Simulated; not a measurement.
# SiGeH2 (triplet): correlated methods under varied settings

Aim: run SiGeH2 (triplet) at one geometry under a spread of methods and options, and see what each costs and gives.

The runs use an electronic-structure code, Gaussian basis; the settings change from run to run.

23 further runs of the same task are left out: 7 that didn't finish, 16 set aside as unsound or not needed.

## Step 1: What is computed

The geometry is a PBE0/def2-TZVP stationary point (not a proven minimum). No spin-orbit coupling is included. The filled d shell of Ge may be among the frozen orbitals whatever the setting's name suggests; the logs give the count.

4 atoms, charge 0, spin multiplicity 3.

Atoms are counted from 1 here; the program's logs count them from 0.

Bond lengths: Si1–Ge2 2.328 Å, Ge2–H3 1.551 Å, Ge2–H4 1.551 Å. Angles: Si1–Ge2–H3 127.4°, Si1–Ge2–H4 127.4°, H3–Ge2–H4 105.3°.

## Step 2: MP2 on UHF/cc-pVDZ

Contents of in.yaml:

```yaml
crystal:
  periodic: [false, false, false]
  atoms:
    - {symbol: Si, position_ang: [0.000000, 0.000000, 1.710377]}
    - {symbol: Ge, position_ang: [0.000000, 0.000000, -0.618031]}
    - {symbol: H, position_ang: [0.000000, 1.233005, -1.559134]}
    - {symbol: H, position_ang: [0.000000, -1.233005, -1.559134]}
basis:
  gaussian: {orbitals: cc-pVDZ, point_charges: [{charge: 1.00, position_ang: [3.488, -0.303, -0.739]}]}
magnetization: {spin_polarized: true, initial_magnetization: 2}
correlation: {method: mp2, electrons: outside_noble_gas}
accuracy: high
scf: {lower_state_search: full}
```

The run is started by

```bash
dft run in.yaml --threads 1 --pin off --events-out ev --progress --plain --max-ram 2393MiB
```

Standard output:

```text
Functional definition: HF
  name "HF"
  cite "Fock, Z. Phys. 61, 126 (1930) doi:10.1007/BF01340294"
  parent pbe
  exchange = exact_x
  correlation = 0
1140 factors; integrals over basis functions are off by at most 4.4e-9 eV
mean field evaluation 1: about -64363.5562 eV, gradient 7.1e0 eV
mean field evaluation 2: about -64363.5668 eV, gradient 7.1e0 eV
mean field evaluation 4: about -64364.3986 eV, gradient 1.1e0 eV
mean field evaluation 8: about -64364.4432 eV, gradient 1.7e-1 eV
mean field evaluation 16: about -64364.4463 eV, gradient 2.7e-7 eV
mean field evaluation 32: about -64364.3308 eV, gradient 1.4e0 eV
mean field evaluation 64: about -64359.0441 eV, gradient 3.3e0 eV
mean field evaluation 96: about -64360.5835 eV, gradient 5.5e0 eV
mean field evaluation 128: about -64364.4445 eV, gradient 1.7e-1 eV
mean field evaluation 160: about -64363.7472 eV, gradient 4.4e0 eV
mean field evaluation 192: about -64359.5235 eV, gradient 6.2e0 eV
mean field -64364.44628795 eV, -2365.3497732935 hartree, gradient 2.4e-8 eV, S^2 2.050308; 15 other end points of the search recorded, 0 dependent functions left out
19 core orbitals not correlated: weight in the atoms' cores, before any rotation towards them, 0.999 or more for the frozen orbitals, at most 0.000 for the correlated occupied ones
reference -64364.44628795 eV, -2365.3497732935 hartree; 6, 4 occupied and 30, 32 virtual orbitals, 1140 factors
second order -3.86648756 eV of doubles, -0.00000000 eV of singles
Total energy: -64368.31277551 eV, -2365.4918640905 hartree
```

It took 7 s on 1 thread of Arm Neoverse V1, shared host.

From the report: ⟨S²⟩ of the determinant 2.050 (pure triplet: 2.00).

## Step 3: CASSCF(2,3)/def2-SVP

Contents of in.yaml:

```yaml
crystal:
  periodic: [false, false, false]
  atoms:
    - {symbol: Si, position_ang: [0.000000, 0.000000, 1.710377]}
    - {symbol: Ge, position_ang: [0.000000, 0.000000, -0.618031]}
    - {symbol: H, position_ang: [0.000000, 1.233005, -1.559134]}
    - {symbol: H, position_ang: [0.000000, -1.233005, -1.559134]}
basis:
  gaussian: {orbitals: def2-SVP}
magnetization: {spin_polarized: false, initial_magnetization: 2}
correlation: {active_space: {window: {electrons: 2, orbitals: 3}}}
```

Launched as before.

Standard output:

```text
Functional definition: HF
  name "HF"
  cite "Fock, Z. Phys. 61, 126 (1930) doi:10.1007/BF01340294"
  parent pbe
  exchange = exact_x
  correlation = 0
584 factors; integrals over basis functions are off by at most 1.2e-3 eV
mean field evaluation 1: about -64354.7369 eV, gradient 8.7e0 eV
mean field evaluation 2: about -64354.7373 eV, gradient 8.7e0 eV
mean field evaluation 4: about -64355.3274 eV, gradient 1.6e0 eV
mean field evaluation 8: about -64355.3378 eV, gradient 5.8e-3 eV
mean field evaluation 16: about -64355.2227 eV, gradient 1.2e0 eV
mean field -64355.33779267 eV, -2365.0150422659 hartree, gradient 7.2e-6 eV, S^2 2.000000; 2 other end points of the search recorded, 0 dependent functions left out
reference -64355.33779267 eV, -2365.0150422659 hartree; 25, 23 occupied and 35, 37 virtual orbitals, 584 factors
state -64355.33779267 eV, -2365.0150422659 hartree
Total energy: -64355.33779267 eV, -2365.0150422659 hartree
```

Run time: 1.6 s. Hardware: 1 thread of Arm Neoverse V1, shared host.

From the report: 9 determinants; active occupations 1.00, 1.00, 0.00. With so small a space the active step adds no correlation: the energy is the mean field's.

## Step 4: BCCD on ROHF/cc-pVDZ

Edit in.yaml of step 3 so:

```diff
@@ -8,4 +8,6 @@
 basis:
-  gaussian: {orbitals: def2-SVP}
+  gaussian: {orbitals: cc-pVDZ, point_charges: [{charge: 0.50, position_ang: [3.995, -0.967, -0.517]}]}
 magnetization: {spin_polarized: false, initial_magnetization: 2}
-correlation: {active_space: {window: {electrons: 2, orbitals: 3}}}
+correlation: {method: bccd, electrons: valence}
+scf: {omitted_lower_state_checks: [cluster_reference]}
+output: {forces: true}
```

The command is unchanged.

Standard output, cut to the lines that bear on the results:

```text
Functional definition: HF
  name "HF"
  cite "Fock, Z. Phys. 61, 126 (1930) doi:10.1007/BF01340294"
  parent pbe
[...]
598 factors; integrals over basis functions are off by at most 1.2e-3 eV
[...]
mean field -64364.19734091 eV, -2365.3406246584 hartree, gradient 6.5e-6 eV, S^2 2.000000; 0 other end points of the search recorded, 0 dependent functions left out
14 core orbitals not correlated: weight in the atoms' cores, before any rotation towards them, 1.000 or more for the frozen orbitals, at most 0.000 for the correlated occupied ones
reference -64364.19734091 eV, -2365.3406246584 hartree; 11, 9 occupied and 30, 32 virtual orbitals, 598 factors
second order -4.56762805 eV of doubles, -0.07540870 eV of singles
cycle   1  -5.33451703 eV  change   -6.9e-1 eV  update   7.6e-2
[...]
cycle  16  -5.61272429 eV  change   -6.1e-7 eV  update   7.5e-7
[...]
Total energy: -64369.81006520 eV, -2365.5468884718 hartree
Atom 0 at     0.000000     0.000000     1.710377 Å, force     0.012738    -0.008396     0.440495 eV/Å
Atom 1 at     0.000000     0.000000    -0.618031 Å, force    -0.027959     0.063318    -0.514007 eV/Å
Atom 2 at     0.000000     1.233005    -1.559134 Å, force    -0.008286    -0.025162     0.045227 eV/Å
Atom 3 at     0.000000    -1.233005    -1.559134 Å, force     0.019047    -0.020244     0.023283 eV/Å
Dipole moment:    -0.124612     0.034834    -0.111776 e Å
Checks for a lower state left out: cluster_reference
```

Wall time 9.5 s (1 thread of Arm Neoverse V1, shared host).

From the report: correlation -5.6127 eV; largest double amplitude 0.05.

## Step 5: CCSD on ROHF/cc-pVDZ

Contents of in.yaml:

```yaml
crystal:
  periodic: [false, false, false]
  atoms:
    - {symbol: Si, position_ang: [0.000000, 0.000000, 1.710377]}
    - {symbol: Ge, position_ang: [0.000000, 0.000000, -0.618031]}
    - {symbol: H, position_ang: [0.000000, 1.233005, -1.559134]}
    - {symbol: H, position_ang: [0.000000, -1.233005, -1.559134]}
basis:
  gaussian: {orbitals: cc-pVDZ}
magnetization: {spin_polarized: false, initial_magnetization: 2}
correlation: {method: ccsd, electrons: valence}
scf: {lower_state_search: off}
output: {forces: true}
```

Launched as before.

Standard output, cut to the lines that bear on the results:

```text
Functional definition: HF
  name "HF"
  cite "Fock, Z. Phys. 61, 126 (1930) doi:10.1007/BF01340294"
  parent pbe
[...]
598 factors; integrals over basis functions are off by at most 1.2e-3 eV
[...]
mean field -64364.23803299 eV, -2365.3421200648 hartree, gradient 4.3e-6 eV, S^2 2.000000; 0 other end points of the search recorded, 0 dependent functions left out
14 core orbitals not correlated: weight in the atoms' cores, before any rotation towards them, 1.000 or more for the frozen orbitals, at most 0.000 for the correlated occupied ones
reference -64364.23803299 eV, -2365.3421200648 hartree; 11, 9 occupied and 30, 32 virtual orbitals, 598 factors
second order -4.56692163 eV of doubles, -0.07360508 eV of singles
cycle   1  -5.31463765 eV  change   -6.7e-1 eV  update   7.6e-2
[...]
cycle  13  -5.61256938 eV  change    1.1e-6 eV  update   6.0e-7
[...]
Total energy: -64369.85060237 eV, -2365.5483781852 hartree
Atom 0 at     0.000000     0.000000     1.710377 Å, force     0.000000    -0.000000     0.345483 eV/Å
Atom 1 at     0.000000     0.000000    -0.618031 Å, force     0.000000    -0.000000    -0.407004 eV/Å
Atom 2 at     0.000000     1.233005    -1.559134 Å, force     0.000000    -0.005554     0.030761 eV/Å
Atom 3 at     0.000000    -1.233005    -1.559134 Å, force    -0.000000     0.005554     0.030761 eV/Å
Dipole moment:    -0.000000    -0.000000    -0.199468 e Å
Checks for a lower state left out: starts, cluster_reference, orbital_swaps, neighbouring_geometries, increment
```

It took 6.5 s on 1 thread of Arm Neoverse V1, shared host.

From the report: correlation -5.6126 eV; T1 0.014; largest double amplitude 0.05.

## Step 6: CCSDT(Q)/STO-3G

Contents of in.yaml:

```yaml
crystal:
  periodic: [false, false, false]
  atoms:
    - {symbol: Si, position_ang: [0.000000, 0.000000, 1.710377]}
    - {symbol: Ge, position_ang: [0.000000, 0.000000, -0.618031]}
    - {symbol: H, position_ang: [0.000000, 1.233005, -1.559134]}
    - {symbol: H, position_ang: [0.000000, -1.233005, -1.559134]}
basis:
  gaussian: {orbitals: STO-3G}
magnetization: {spin_polarized: true, initial_magnetization: 2}
hamiltonian: {xc: {name: r2SCAN}}
correlation: {method: ccsdt_q, electrons: outside_noble_gas}
accuracy: high
scf: {lower_state_search: light}
```

Launched as before.

Standard output, cut to the lines that bear on the results:

```text
Functional definition: r2SCAN
  name "r2SCAN"
  cite "Furness, Kaplan, Ning, Perdew & Sun, J. Phys. Chem. Lett. 11, 8208 (2020) doi:10.1021/acs.jpclett.0c02405"
  cite "Furness, Kaplan, Ning, Perdew & Sun, J. Phys. Chem. Lett. 11, 9248 (2020) doi:10.1021/acs.jpclett.0c03077"
  parent r2scan
[...]
425 factors; integrals over basis functions are off by at most 3.0e-9 eV
[...]
mean field -63682.07781692 eV, -2340.2731945090 hartree, gradient 9.5e-9 eV, S^2 2.004135; 11 other end points of the search recorded, 0 dependent functions left out
19 core orbitals not correlated: weight in the atoms' cores, before any rotation towards them, 0.638 or more for the frozen orbitals, at most 0.324 for the correlated occupied ones
reference -63629.42797370 eV, -2338.3383484581 hartree; 6, 4 occupied and 4, 6 virtual orbitals, 425 factors
second order -1.31032542 eV of doubles, -0.16114197 eV of singles
cycle   1  -1.84294033 eV  change   -3.7e-1 eV  update   6.5e-2
[...]
cycle  24  -2.14164759 eV  change   6.6e-11 eV  update  9.2e-10
perturbative correction -0.00137075 eV, -0.0000503743 hartree
Total energy: -63631.57099204 eV, -2338.4171029295 hartree
```

Wall time 60 s (1 thread of Arm Neoverse V1, shared host).

From the report: ⟨S²⟩ of the determinant 2.004 (pure triplet: 2.00); correlation -2.1430 eV; T1 0.031; largest double amplitude 0.07. The orbitals are Kohn-Sham ones, so correlation energy and T1 don't compare with those on Hartree-Fock orbitals.

## Step 7: All runs side by side

```
                                       level         correlated  functions  energy (eV)   time
  MP2 on UHF/cc-pVDZ (beside a point charge)  outside noble gas         55  -64368.3128    7 s
                        CASSCF(2,3)/def2-SVP                            60  -64355.3378  1.6 s
BCCD on ROHF/cc-pVDZ (beside a point charge)            valence         55  -64369.8101  9.5 s
                        CCSD on ROHF/cc-pVDZ            valence         55  -64369.8506  6.5 s
        CCSDT(Q)/STO-3G (on r2SCAN orbitals)  outside noble gas         29  -63631.5710   60 s
```

## Step 8: Outcome

```
quantity                                       value
    runs                                           5
quickest                 CASSCF(2,3)/def2-SVP, 1.6 s
 slowest  CCSDT(Q)/STO-3G (on r2SCAN orbitals), 60 s
```

Total energies in different bases, with other cores or another treatment of relativity can't be set against each other. CCSDT(Q)/STO-3G (on r2SCAN orbitals) took 37 times as long as CASSCF(2,3)/def2-SVP; the jobs differ in more than the method.
